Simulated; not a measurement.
# BH₆NSi₂: single points with varied inputs

How do the results and run time of BH₆NSi₂ respond when the settings are drawn wide?

Program: an electronic-structure code, Gaussian basis. Level of theory: the settings change from run to run. These are calculated values, not measurements.

### Step 1. The geometry

An earlier PBE0-D4 in a triple-zeta def2 set relaxation fixed the geometry.

SMILES `[SiH3][SiH]1BN1`, 10 atoms, charge 0, spin multiplicity 1.

Atoms are counted from 1 here; the program's logs count them from 0.

Bond lengths: Si1–Si2 2.333 Å, Si1–H5 1.490 Å, Si1–H6 1.489 Å, Si1–H7 1.487 Å, Si2–B3 1.940 Å, Si2–N4 1.767 Å, Si2–H8 1.491 Å, B3–N4 1.373 Å, B3–H9 1.187 Å, N4–H10 1.008 Å. Angles: Si2–Si1–H5 112.0°, Si2–Si1–H6 109.8°, Si2–Si1–H7 109.4°, H5–Si1–H6 108.0°, H5–Si1–H7 108.6°, H6–Si1–H7 108.9°, Si1–Si2–B3 125.3°, Si1–Si2–N4 115.4°, Si1–Si2–H8 112.2°, B3–Si2–N4 43.2°, B3–Si2–H8 122.4°, N4–Si2–H8 113.8°, Si2–B3–N4 61.7°, Si2–B3–H9 161.2°, N4–B3–H9 137.1°, Si2–N4–B3 75.1°, Si2–N4–H10 146.7°, B3–N4–H10 138.1°.

### Step 2. revPBE/x2c-TZVPPall

Options: charge -1, multiplicity 2, restricted open-shell orbitals, D3(BJ) with three-body dispersion, the search for lower states set to off.

Input file in.yaml:

```yaml
crystal:
  periodic: [false, false, false]
  atoms:
    - {symbol: Si, position_ang: [-1.417372, 0.853242, -0.806393]}
    - {symbol: Si, position_ang: [-0.140907, -0.742570, 0.318918]}
    - {symbol: B, position_ang: [1.374443, -0.360196, 1.467599]}
    - {symbol: N, position_ang: [1.608966, -0.580698, 0.133379]}
    - {symbol: H, position_ang: [-1.465337, 0.596615, -2.273105]}
    - {symbol: H, position_ang: [-2.813842, 0.837793, -0.290652]}
    - {symbol: H, position_ang: [-0.834516, 2.202891, -0.579717]}
    - {symbol: H, position_ang: [-0.643073, -2.127674, 0.092947]}
    - {symbol: H, position_ang: [2.017774, -0.115951, 2.435061]}
    - {symbol: H, position_ang: [2.396963, -0.614654, -0.495037]}
basis:
  gaussian: {orbitals: x2c-TZVPPall}
total_charge: -1
magnetization: {spin_polarized: false, initial_magnetization: 1}
hamiltonian: {xc: {name: revPBE}, dispersion: d3bjatm}
scf: {lower_state_search: off}
output: {forces: true}
```

On the command line:

```
> dft run in.yaml --threads 2 --pin off --events-out ev --progress --plain --max-ram 4352MiB
```

Log, cut to the lines that bear on the results:

```text
Functional definition: revPBE
  name "revPBE"
  cite "Zhang & Yang, Phys. Rev. Lett. 80, 890 (1998) doi:10.1103/PhysRevLett.80.890"
  cite "Perdew, Burke & Ernzerhof, Phys. Rev. Lett. 77, 3865 (1996) doi:10.1103/PhysRevLett.77.3865"
[...]
1283 factors; their error is unknown
[...]
mean field -18049.82465525 eV, -663.3188214698 hartree, gradient 6.5e-6 eV, S^2 0.750000; 0 other end points of the search recorded, 0 dependent functions left out
[...]
reference -18049.82471934 eV, -663.3188238253 hartree; 24, 23 occupied and 206, 207 virtual orbitals, 1283 factors
Total energy: -18050.33109813 eV, -663.3374329026 hartree
Relativity: scalar
Atom 0 at    -1.417372     0.853242    -0.806393 Å, force     1.222489    -1.006660     0.427738 eV/Å
Atom 1 at    -0.140907    -0.742570     0.318918 Å, force    -1.089885     0.740068     0.463271 eV/Å
Atom 2 at     1.374443    -0.360196     1.467599 Å, force    -0.335756    -0.749056     1.780703 eV/Å
Atom 3 at     1.608966    -0.580698     0.133379 Å, force     0.559863    -0.328495    -1.374944 eV/Å
Atom 4 at    -1.465337     0.596615    -2.273105 Å, force    -0.567381     0.252892    -0.745857 eV/Å
Atom 5 at    -2.813842     0.837793    -0.290652 Å, force    -0.573565     0.182119    -0.153165 eV/Å
Atom 6 at    -0.834516     2.202891    -0.579717 Å, force    -0.019455     0.384773     0.044423 eV/Å
Atom 7 at    -0.643073    -2.127674     0.092947 Å, force    -0.153127    -0.359946    -0.108772 eV/Å
Atom 8 at     2.017774    -0.115951     2.435061 Å, force     0.336305     0.579436     0.283761 eV/Å
Atom 9 at     2.396963    -0.614654    -0.495037 Å, force     0.620512     0.304870    -0.617158 eV/Å
Dipole moment:    -0.017041     0.054318    -0.390528 e Å
Checks for a lower state left out: stability, starts, cluster_reference, orbital_swaps, neighbouring_geometries, increment
```

It took 6 s on 2 threads of Arm Neoverse V1, shared host.

Largest force 1.961 eV/Å.

### Step 3. wB97/aug-pcseg-2

This run has atoms shaken by 0.15 Å.

Input file in.yaml:

```yaml
crystal:
  periodic: [false, false, false]
  atoms:
    - {symbol: Si, position_ang: [-1.251722, 0.721887, -0.737042]}
    - {symbol: Si, position_ang: [-0.193544, -0.554220, 0.176048]}
    - {symbol: B, position_ang: [1.226474, -0.146912, 1.243781]}
    - {symbol: N, position_ang: [1.484624, -0.441587, 0.334774]}
    - {symbol: H, position_ang: [-1.451187, 0.605467, -2.249647]}
    - {symbol: H, position_ang: [-2.758448, 0.742394, -0.518551]}
    - {symbol: H, position_ang: [-1.019051, 2.023468, -0.435831]}
    - {symbol: H, position_ang: [-0.680681, -2.252466, 0.336638]}
    - {symbol: H, position_ang: [2.215138, 0.126012, 2.735637]}
    - {symbol: H, position_ang: [2.203902, -0.586607, -0.409231]}
basis:
  gaussian: {orbitals: aug-pcseg-2}
hamiltonian: {xc: {name: wB97}}
output: {forces: true}
```

The command is unchanged.

Log, cut to the lines that bear on the results:

```text
Functional definition: wB97
  name "wB97"
  cite "Chai & Head-Gordon, J. Chem. Phys. 128, 084106 (2008) doi:10.1063/1.2834918"
  cite "Becke, J. Chem. Phys. 107, 8554 (1997) doi:10.1063/1.475007"
[...]
  # The coefficients of nought are those of the uniform gas.
[...]
      + integral(e_c_pw_opposite_spin*poly(b97_u_opposite, 1, cos1, cos2, cos3, cos4))
1414 factors; their error is unknown
780 factors; integrals over basis functions are off by at most 3.8e-5 eV
[...]
mean field -18007.58154235 eV, -661.7664157040 hartree, gradient 3.6e-5 eV, S^2 0.000000; 0 other end points of the search recorded, 0 dependent functions left out
[...]
reference -18007.58151932 eV, -661.7664148579 hartree; 23, 23 occupied and 307, 307 virtual orbitals, 1414 factors
Total energy: -18007.58151932 eV, -661.7664148579 hartree
Atom 0 at    -1.251722     0.721887    -0.737042 Å, force    -7.940887     4.861844    -7.120181 eV/Å
Atom 1 at    -0.193544    -0.554220     0.176048 Å, force     0.755608   -10.605724     5.696286 eV/Å
Atom 2 at     1.226474    -0.146912     1.243781 Å, force   -10.965053    16.003096    52.329444 eV/Å
Atom 3 at     1.484624    -0.441587     0.334774 Å, force    18.027300   -15.086046   -50.396758 eV/Å
Atom 4 at    -1.451187     0.605467    -2.249647 Å, force     0.636755     0.039551     0.402475 eV/Å
Atom 5 at    -2.758448     0.742394    -0.518551 Å, force     0.541940    -0.617850     0.624086 eV/Å
Atom 6 at    -1.019051     2.023468    -0.435831 Å, force     1.148995     2.913593     0.641133 eV/Å
Atom 7 at    -0.680681    -2.252466     0.336638 Å, force     0.813041     2.895784    -0.516730 eV/Å
Atom 8 at     2.215138     0.126012     2.735637 Å, force    -2.163953    -0.388920    -2.988222 eV/Å
Atom 9 at     2.203902    -0.586607    -0.409231 Å, force    -0.853746    -0.015329     1.328465 eV/Å
Dipole moment:     0.284133    -0.091231    -0.545351 e Å
```

Run time: 27 s. Hardware: 2 threads of Arm Neoverse V1, shared host; peak memory 1 GiB.

Largest force 55.810 eV/Å, dipole 2.99 D.

### Step 4. revPBE0/cc-pVTZ

Input file in.yaml:

```yaml
crystal:
  periodic: [false, false, false]
  atoms:
    - {symbol: Si, position_ang: [-1.417372, 0.853242, -0.806393]}
    - {symbol: Si, position_ang: [-0.140907, -0.742570, 0.318918]}
    - {symbol: B, position_ang: [1.374443, -0.360196, 1.467599]}
    - {symbol: N, position_ang: [1.608966, -0.580698, 0.133379]}
    - {symbol: H, position_ang: [-1.465337, 0.596615, -2.273105]}
    - {symbol: H, position_ang: [-2.813842, 0.837793, -0.290652]}
    - {symbol: H, position_ang: [-0.834516, 2.202891, -0.579717]}
    - {symbol: H, position_ang: [-0.643073, -2.127674, 0.092947]}
    - {symbol: H, position_ang: [2.017774, -0.115951, 2.435061]}
    - {symbol: H, position_ang: [2.396963, -0.614654, -0.495037]}
basis:
  gaussian: {orbitals: cc-pVTZ}
hamiltonian: {xc: {name: revPBE0}}
```

Launched as before.

Log, cut to the lines that bear on the results:

```text
Functional definition: revPBE0
  name "revPBE0"
  cite "Zhang & Yang, Phys. Rev. Lett. 80, 890 (1998) doi:10.1103/PhysRevLett.80.890"
  cite "Adamo & Barone, J. Chem. Phys. 110, 6158 (1999) doi:10.1063/1.478522"
  cite "Perdew, Burke & Ernzerhof, Phys. Rev. Lett. 77, 3865 (1996) doi:10.1103/PhysRevLett.77.3865"
[...]
1318 factors; their error is unknown
[...]
mean field -18016.56288350 eV, -662.0964739036 hartree, gradient 6.2e-5 eV, S^2 0.000000; 0 other end points of the search recorded, 0 dependent functions left out
reference -18016.56292798 eV, -662.0964755383 hartree; 23, 23 occupied and 189, 189 virtual orbitals, 1318 factors
Total energy: -18016.56292798 eV, -662.0964755383 hartree
```

Run time: 3.7 s. Hardware: 2 threads of Arm Neoverse V1, shared host.

### Step 5. HSE06/aug-cc-pVDZ

Options: multiplicity 3.

Edit in.yaml of step 4 so:

```diff
@@ -14,3 +14,4 @@
 basis:
-  gaussian: {orbitals: cc-pVTZ}
-hamiltonian: {xc: {name: revPBE0}}
+  gaussian: {orbitals: aug-cc-pVDZ}
+magnetization: {spin_polarized: true, initial_magnetization: 2}
+hamiltonian: {xc: {name: HSE06}}
```

The command is unchanged.

Log, cut to the lines that bear on the results:

```text
Functional definition: HSE06
  name "HSE06"
  cite "Heyd, Scuseria & Ernzerhof, J. Chem. Phys. 118, 8207 (2003) doi:10.1063/1.1564060"
  cite "Krukau, Vydrov, Izmaylov & Scuseria, J. Chem. Phys. 125, 224106 (2006) doi:10.1063/1.2404663"
  cite "Heyd & Scuseria, J. Chem. Phys. 120, 7274 (2004) doi:10.1063/1.1668634"
  cite "Ernzerhof & Perdew, J. Chem. Phys. 109, 3313 (1998) doi:10.1063/1.476928"
  cite "Perdew, Burke & Ernzerhof, Phys. Rev. Lett. 77, 3865 (1996) doi:10.1103/PhysRevLett.77.3865"
  parent pbe
[...]
  # The whole range is PBE's own exchange, as in plane waves. The composition of these papers is wPBEh.
[...]
1503 factors; their error is unknown
228 factors; integrals over basis functions are off by at most 6.9e-7 eV
[...]
mean field -18005.02293405 eV, -661.6723885835 hartree, gradient 9.0e-6 eV, S^2 2.007258; 5 other end points of the search recorded, 0 dependent functions left out
reference -18005.02305577 eV, -661.6723930567 hartree; 24, 22 occupied and 130, 132 virtual orbitals, 1503 factors
Total energy: -18005.02305577 eV, -661.6723930567 hartree
```

Wall time 21 s (2 threads of Arm Neoverse V1, shared host); peak memory 0.57 GiB.

⟨S²⟩ 2.007.

### Step 6. RPBE/6-31++G**

Options: atoms shaken by 0.03 Å, the search for lower states set to full.

Input file in.yaml:

```yaml
crystal:
  periodic: [false, false, false]
  atoms:
    - {symbol: Si, position_ang: [-1.393471, 0.866292, -0.796174]}
    - {symbol: Si, position_ang: [-0.128359, -0.730795, 0.356136]}
    - {symbol: B, position_ang: [1.405440, -0.343309, 1.427619]}
    - {symbol: N, position_ang: [1.651904, -0.650266, 0.190115]}
    - {symbol: H, position_ang: [-1.483358, 0.611695, -2.276826]}
    - {symbol: H, position_ang: [-2.807929, 0.829450, -0.260646]}
    - {symbol: H, position_ang: [-0.834091, 2.187456, -0.586120]}
    - {symbol: H, position_ang: [-0.638682, -2.131697, 0.087760]}
    - {symbol: H, position_ang: [2.016223, -0.087941, 2.423088]}
    - {symbol: H, position_ang: [2.365130, -0.587762, -0.520692]}
basis:
  gaussian: {orbitals: "6-31++G**"}
hamiltonian: {xc: {name: RPBE}}
scf: {lower_state_search: full}
output: {forces: true}
```

Same command.

Log, cut to the lines that bear on the results:

```text
Functional definition: RPBE
  name "RPBE"
  cite "Hammer, Hansen & Nørskov, Phys. Rev. B 59, 7413 (1999) doi:10.1103/PhysRevB.59.7413"
  cite "Perdew, Burke & Ernzerhof, Phys. Rev. Lett. 77, 3865 (1996) doi:10.1103/PhysRevLett.77.3865"
[...]
1211 factors; their error is unknown
[...]
mean field -18016.81375545 eV, -662.1056932779 hartree, gradient 2.4e-5 eV, S^2 0.000000; 0 other end points of the search recorded, 0 dependent functions left out
[...]
reference -18016.81385548 eV, -662.1056969540 hartree; 23, 23 occupied and 97, 97 virtual orbitals, 1211 factors
Total energy: -18016.81385548 eV, -662.1056969540 hartree
Atom 0 at    -1.393471     0.866292    -0.796174 Å, force    -0.592995    -0.792786    -0.212445 eV/Å
Atom 1 at    -0.128359    -0.730795     0.356136 Å, force    -1.367932    -0.561320    -0.368597 eV/Å
Atom 2 at     1.405440    -0.343309     1.427619 Å, force    -0.067364     0.860230     4.984611 eV/Å
Atom 3 at     1.651904    -0.650266     0.190115 Å, force     0.857529    -0.563624    -4.432397 eV/Å
Atom 4 at    -1.483358     0.611695    -2.276826 Å, force     0.029290    -0.002436    -0.004437 eV/Å
Atom 5 at    -2.807929     0.829450    -0.260646 Å, force     0.141544     0.032860    -0.031338 eV/Å
Atom 6 at    -0.834091     2.187456    -0.586120 Å, force     0.352777     0.919060     0.140486 eV/Å
Atom 7 at    -0.638682    -2.131697     0.087760 Å, force     0.061653     0.132228     0.078981 eV/Å
Atom 8 at     2.016223    -0.087941     2.423088 Å, force     0.042962     0.152991     0.055095 eV/Å
Atom 9 at     2.365130    -0.587762    -0.520692 Å, force     0.542536    -0.177202    -0.209960 eV/Å
Dipole moment:     0.220910     0.020062    -0.216468 e Å
```

Run time: 3 s. Hardware: 2 threads of Arm Neoverse V1, shared host.

Largest force 5.059 eV/Å, dipole 1.49 D.

(Part 1 of 2 ends here.)
